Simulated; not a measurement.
**SnO: pulling the crystal apart**

The task, for SnO: open the crystal across a (0 0 1) plane.

Computed with an electronic-structure code (DFT LDA, scalar-relativistic, plane waves, PAW, unless a step's input says otherwise).

3 further runs of the same task are left out: 3 that didn't finish.

## 1. The system as given

Symmetry: P4/nmm, No. 129, tetragonal system. The conventional cell has a = 3.802 Å, b = 3.802 Å, c = 4.836 Å, α = 90.00°, β = 90.00°, γ = 90.00°. Sn (site symmetry 4mm) has 4 O at 2.22 Å as nearest neighbours. O (site symmetry -4m2) has 4 Sn at 2.22 Å as nearest neighbours.

As a file:

```
Sn O
1.0
    -3.80200    0.00000    0.00000
     0.00000   -3.80200    0.00000
     0.00000    0.00000    9.67200
Sn O
4 4
Direct
  0.00000 0.50000 0.11925
  0.00000 0.50000 0.61925
  0.50000 0.00000 0.38075
  0.50000 0.00000 0.88075
  0.00000 0.00000 0.00000
  0.00000 0.00000 0.50000
  0.50000 0.50000 0.00000
  0.50000 0.50000 0.50000
```

The cell is taken as given, not relaxed at this level.

## 2. Zero of the scan

Input file input.yaml:

```yaml
crystal:
  lattice:
    - [-3.802, 0.0, 0.0]
    - [0.0, -3.802, 0.0]
    - [0.0, 0.0, 9.672]
  atoms:
    - { symbol: Sn, position: [0.0, 0.5, 0.11925] }
    - { symbol: Sn, position: [0.0, 0.5, 0.61925] }
    - { symbol: Sn, position: [0.5, 0.0, 0.38075] }
    - { symbol: Sn, position: [0.5, 0.0, 0.88075] }
    - { symbol: O, position: [0.0, 0.0, 0.0] }
    - { symbol: O, position: [0.0, 0.0, 0.5] }
    - { symbol: O, position: [0.5, 0.5, 0.0] }
    - { symbol: O, position: [0.5, 0.5, 0.5] }
basis:
  ecutwfc: 420
kpoints:
  mp_grid: { grid: [9, 9, 4] }
hamiltonian:
  xc: lda
scf:
  occupations: { method: gaussian, width: 0.03 }
output:
  forces: true
  stress: true
  eigenvalues: true
```

Started as:

```
dft run input.yaml --threads 2 --pin off --max-ram 5120MiB --backend cpu --events-out ev --progress --plain --runs-dir out
```

Log, cut to the lines that bear on the results:

```text
Warning: RAYON_NUM_THREADS=2 ignored (pool sized by the plan → 2); use --threads N
[...]
Pseudopotentials: kind: paw
Pseudopotential: Sn, paw, valence charge 14, recommended cutoff 420 eV (normal), Sn.paw
Pseudopotential: O, paw, valence charge 6, recommended cutoff 420 eV (normal), O.paw
Functional definition: SPW92
[...]
Crystal: 8 atoms, lattice volume = 139.811 Å³
Basis set: ecut = 420 eV, 2737 PW (Γ)
Bands: 48, of which v1, the nominal top of the filled ones, is band 40 counted from 1 (39 counted from 0)
Symmetry: 32 space group operations
Space group: P4/nmm (ITA 129), of the structure as read, at distance tolerance 5.2e-5 Å
k-points: 45 of 324
[...]
E sigma→0 (E₀):  -25739.593100 eV
Fermi energy:    9.703323 eV
[...]
--- Forces (eV/Å), atoms counted from 1 ---
  atom   1  Sn     0.00000000     0.00000000    -0.25980974
  atom   2  Sn     0.00000000     0.00000000    -0.25980974
  atom   3  Sn    -0.00000000    -0.00000000     0.25980974
  atom   4  Sn    -0.00000000    -0.00000000     0.25980974
  atom   5  O      0.00000000     0.00000000     0.00000000
  atom   6  O      0.00000000     0.00000000     0.00000000
  atom   7  O      0.00000000     0.00000000     0.00000000
  atom   8  O      0.00000000     0.00000000     0.00000000
[...]
--- Stress (GPa, compression-positive) ---
       -2.878347      -0.000000       0.000000
        0.000000      -2.878347       0.000000
        0.000000       0.000000      -2.760726
  P = ⅓ Tr σ = -2.8391 GPa (-28.391 kbar)
--- Band table (eV; the first three rows and the last of 45) ---
[...]
```

Run time: 9 s. Hardware: 2 threads of Arm Neoverse V2, shared host; peak memory 0.47 GiB.

The cell is repeated 2 times, 8 atoms in all. Reference values: F = -25739.5931 eV; pressure -2.84 GPa; largest force 0.260 eV/Å; gap on the mesh 0.24 eV.

## 3. Setting up pulling the crystal apart

The cut lies on the cell's a–b face, a (0 0 1) plane of area 14.46 Å², between layers 2.53 Å apart (Sn below, Sn above); the cell is 9.7 Å thick. Vector c is lengthened by d along the normal with the atoms' Cartesian places fixed: one unrelaxed cut per cell.

## 4. d = 1.00 Å

Input file input.yaml:

```yaml
crystal:
  lattice:
    - [-3.802, 0.0, 0.0]
    - [0.0, -3.802, 0.0]
    - [0.0, 0.0, 10.672]
  atoms:
    - { symbol: Sn, position: [0.0, 0.5, 0.7877985382] }
    - { symbol: Sn, position: [0.0, 0.5, 0.3346501124] }
    - { symbol: Sn, position: [0.5, 0.0, 0.1184983133] }
    - { symbol: Sn, position: [0.5, 0.0, 0.5716467391] }
    - { symbol: O, position: [0.0, 0.0, 0.6797226387] }
    - { symbol: O, position: [0.0, 0.0, 0.2265742129] }
    - { symbol: O, position: [0.5, 0.5, 0.6797226387] }
    - { symbol: O, position: [0.5, 0.5, 0.2265742129] }
basis:
  ecutwfc: 420
kpoints:
  mp_grid: { grid: [9, 9, 4] }
hamiltonian:
  xc: lda
scf:
  occupations: { method: gaussian, width: 0.03 }
output:
  forces: true
  stress: true
  eigenvalues: true
```

Started as:

```
dft run input.yaml --threads 2 --pin off --max-ram 5120MiB --backend cpu --events-out ev --progress --plain --runs-dir out
```

Log, cut to the lines that bear on the results:

```text
Warning: RAYON_NUM_THREADS=2 ignored (pool sized by the plan → 2); use --threads N
[...]
Pseudopotentials: kind: paw
Pseudopotential: Sn, paw, valence charge 14, recommended cutoff 420 eV (normal), Sn.paw
Pseudopotential: O, paw, valence charge 6, recommended cutoff 420 eV (normal), O.paw
Functional definition: SPW92
[...]
Crystal: 8 atoms, lattice volume = 154.266 Å³
Basis set: ecut = 420 eV, 3011 PW (Γ)
[...]
  atom   5  O      0.00000000     0.00000000     0.00065655
  atom   6  O      0.00000000     0.00000000    -0.00065655
  atom   7  O      0.00000000     0.00000000     0.00065655
  atom   8  O      0.00000000     0.00000000    -0.00065655
[...]
--- Stress (GPa, compression-positive) ---
       -2.807284       0.000000       0.000000
        0.000000      -2.807284       0.000000
        0.000000       0.000000      -2.585711
  P = ⅓ Tr σ = -2.7334 GPa (-27.334 kbar)
--- Band table (eV; the first three rows and the last of 45) ---
[...]
```

It took 9.6 s on 2 threads of Arm Neoverse V2, shared host; peak memory 0.49 GiB.

## 5. At d = 3.00 Å

Input file input.yaml:

```yaml
crystal:
  lattice:
    - [-3.802, 0.0, 0.0]
    - [0.0, -3.802, 0.0]
    - [0.0, 0.0, 12.672]
  atoms:
    - { symbol: Sn, position: [0.0, 0.5, 0.6634616477] }
    - { symbol: Sn, position: [0.0, 0.5, 0.2818328598] }
    - { symbol: Sn, position: [0.5, 0.0, 0.099795928] }
    - { symbol: Sn, position: [0.5, 0.0, 0.4814247159] }
    - { symbol: O, position: [0.0, 0.0, 0.5724431818] }
    - { symbol: O, position: [0.0, 0.0, 0.1908143939] }
    - { symbol: O, position: [0.5, 0.5, 0.5724431818] }
    - { symbol: O, position: [0.5, 0.5, 0.1908143939] }
basis:
  ecutwfc: 420
kpoints:
  mp_grid: { grid: [9, 9, 4] }
hamiltonian:
  xc: lda
scf:
  occupations: { method: gaussian, width: 0.03 }
output:
  forces: true
  stress: true
  eigenvalues: true
```

Started as:

```
dft run input.yaml --threads 2 --pin off --max-ram 5120MiB --backend cpu --events-out ev --progress --plain --runs-dir out
```

Log, cut to the lines that bear on the results:

```text
[...]
SCF converged after 8 iterations
Free energy (F): -25739.184315 eV
[...]
E sigma→0 (E₀):  -25739.184315 eV
Fermi energy:    6.560519 eV
[...]
--- Forces (eV/Å), atoms counted from 1 ---
  atom   1  Sn     0.00000000     0.00000000    -0.21103326
  atom   2  Sn    -0.00000000     0.00000000    -0.15470804
  atom   3  Sn     0.00000000     0.00000000     0.21103326
[...]
  atom   5  O      0.00000000     0.00000000    -0.02700763
  atom   6  O      0.00000000     0.00000000     0.02700763
  atom   7  O      0.00000000     0.00000000    -0.02700763
  atom   8  O      0.00000000     0.00000000     0.02700763
[...]
--- Stress (GPa, compression-positive) ---
       -2.408480       0.000000       0.000000
        0.000000      -2.408480       0.000000
        0.000000       0.000000      -1.504285
  P = ⅓ Tr σ = -2.1071 GPa (-21.071 kbar)
--- Band table (eV; the first three rows and the last of 45) ---
[...]
```

Wall time 12 s (2 threads of Arm Neoverse V2, shared host); peak memory 0.55 GiB.

## 6. Changed: preconditioner kerker_dos

input.yaml, as its differences from that of step 5:

```diff
@@ -22,5 +22,6 @@
   occupations: { method: gaussian, width: 0.03 }
+  mixing: { preconditioner: kerker_dos }
 output:
   forces: true
+  eigenvalues: true
   stress: true
-  eigenvalues: true
```

Started as:

```
dft run input.yaml --threads 2 --pin off --max-ram 5120MiB --backend cpu --events-out ev --progress --plain --runs-dir out
```

Log, cut to the lines that bear on the results:

```text
Warning: RAYON_NUM_THREADS=2 ignored (pool sized by the plan → 2); use --threads N
[...]
Pseudopotentials: kind: paw
Pseudopotential: Sn, paw, valence charge 14, recommended cutoff 420 eV (normal), Sn.paw
Pseudopotential: O, paw, valence charge 6, recommended cutoff 420 eV (normal), O.paw
Functional definition: SPW92
[...]
Crystal: 8 atoms, lattice volume = 183.176 Å³
Basis set: ecut = 420 eV, 3603 PW (Γ)
[...]
  atom   5  O      0.00000000     0.00000000    -0.02703478
  atom   6  O     -0.00000000     0.00000000     0.02703478
  atom   7  O      0.00000000     0.00000000    -0.02703478
  atom   8  O      0.00000000     0.00000000     0.02703478
[...]
--- Stress (GPa, compression-positive) ---
       -2.408467       0.000000       0.000000
        0.000000      -2.408467       0.000000
        0.000000       0.000000      -1.504358
  P = ⅓ Tr σ = -2.1071 GPa (-21.071 kbar)
--- Band table (eV; the first three rows and the last of 45) ---
[...]
```

Wall time 12 s (2 threads of Arm Neoverse V2, shared host); peak memory 0.54 GiB.

```tsv
run	ending	energy change	pressure (GPa)	gap (eV)	force (eV/Å)	cycles	time
step 5	converged	0	-2.1	1.18	0.21	8	12 s
variant	converged	0.0 meV/atom	-2.1	1.18	0.21	8	12 s
```

Energy and cycle count are those of the reference, so the change (mixing) left the result and the number of cycles as they were.

## 7. Point d = 0.50 Å

Input file input.yaml:

```yaml
crystal:
  lattice:
    - [-3.802, 0.0, 0.0]
    - [0.0, -3.802, 0.0]
    - [0.0, 0.0, 10.172]
  atoms:
    - { symbol: Sn, position: [0.0, 0.5, 0.8265224145] }
    - { symbol: Sn, position: [0.0, 0.5, 0.3510996854] }
    - { symbol: Sn, position: [0.5, 0.0, 0.1243230436] }
    - { symbol: Sn, position: [0.5, 0.0, 0.5997457727] }
    - { symbol: O, position: [0.0, 0.0, 0.7131340936] }
    - { symbol: O, position: [0.0, 0.0, 0.2377113645] }
    - { symbol: O, position: [0.5, 0.5, 0.7131340936] }
    - { symbol: O, position: [0.5, 0.5, 0.2377113645] }
basis:
  ecutwfc: 420
kpoints:
  mp_grid: { grid: [9, 9, 4] }
hamiltonian:
  xc: lda
scf:
  occupations: { method: gaussian, width: 0.03 }
output:
  forces: true
  stress: true
  eigenvalues: true
```

Started as:

```
dft run input.yaml --threads 2 --pin off --max-ram 5120MiB --backend cpu --events-out ev --progress --plain --runs-dir out
```

Log, cut to the lines that bear on the results:

```text
[...]
SCF converged after 7 iterations
Free energy (F): -25739.490512 eV
[...]
E sigma→0 (E₀):  -25739.490512 eV
Fermi energy:    9.133439 eV
[...]
--- Forces (eV/Å), atoms counted from 1 ---
  atom   1  Sn     0.00000000     0.00000000    -0.12297124
  atom   2  Sn     0.00000000     0.00000000    -0.20147398
  atom   3  Sn     0.00000000     0.00000000     0.12297124
[...]
  atom   5  O     -0.00000000     0.00000000     0.01372613
  atom   6  O     -0.00000000     0.00000000    -0.01372613
  atom   7  O      0.00000000     0.00000000     0.01372613
  atom   8  O     -0.00000000     0.00000000    -0.01372613
[...]
--- Stress (GPa, compression-positive) ---
       -2.867858       0.000000       0.000000
        0.000000      -2.867858       0.000000
        0.000000       0.000000      -2.912256
  P = ⅓ Tr σ = -2.8827 GPa (-28.827 kbar)
--- Band table (eV; the first three rows and the last of 45) ---
[...]
```

It took 9.2 s on 2 threads of Arm Neoverse V2, shared host; peak memory 0.48 GiB.

## 8. d = 2.00 Å

Input file input.yaml:

```yaml
crystal:
  lattice:
    - [-3.802, 0.0, 0.0]
    - [0.0, -3.802, 0.0]
    - [0.0, 0.0, 11.672]
  atoms:
    - { symbol: Sn, position: [0.0, 0.5, 0.720303804] }
    - { symbol: Sn, position: [0.0, 0.5, 0.3059789239] }
    - { symbol: Sn, position: [0.5, 0.0, 0.1083459561] }
    - { symbol: Sn, position: [0.5, 0.0, 0.5226708362] }
    - { symbol: O, position: [0.0, 0.0, 0.6214873201] }
    - { symbol: O, position: [0.0, 0.0, 0.20716244] }
    - { symbol: O, position: [0.5, 0.5, 0.6214873201] }
    - { symbol: O, position: [0.5, 0.5, 0.20716244] }
basis:
  ecutwfc: 420
kpoints:
  mp_grid: { grid: [9, 9, 4] }
hamiltonian:
  xc: lda
scf:
  occupations: { method: gaussian, width: 0.03 }
output:
  forces: true
  stress: true
  eigenvalues: true
```

Started as:

```
dft run input.yaml --threads 2 --pin off --max-ram 5120MiB --backend cpu --events-out ev --progress --plain --runs-dir out
```

Log, cut to the lines that bear on the results:

```text
[...]
SCF converged after 8 iterations
Free energy (F): -25739.236660 eV
[...]
E sigma→0 (E₀):  -25739.236660 eV
Fermi energy:    7.487737 eV
[...]
--- Forces (eV/Å), atoms counted from 1 ---
  atom   1  Sn     0.00000000     0.00000000    -0.16552093
  atom   2  Sn    -0.00000000     0.00000000    -0.15831061
  atom   3  Sn     0.00000000     0.00000000     0.16552093
[...]
  atom   5  O      0.00000000     0.00000000    -0.02150933
  atom   6  O      0.00000000     0.00000000     0.02150933
  atom   7  O      0.00000000     0.00000000    -0.02150933
  atom   8  O      0.00000000     0.00000000     0.02150933
[...]
--- Stress (GPa, compression-positive) ---
       -2.618379       0.000000       0.000000
        0.000000      -2.618379       0.000000
        0.000000       0.000000      -1.905566
  P = ⅓ Tr σ = -2.3808 GPa (-23.808 kbar)
--- Band table (eV; the first three rows and the last of 45) ---
[...]
```

It took 10 s on 2 threads of Arm Neoverse V2, shared host; peak memory 0.51 GiB.

[end of part 1 of 3]
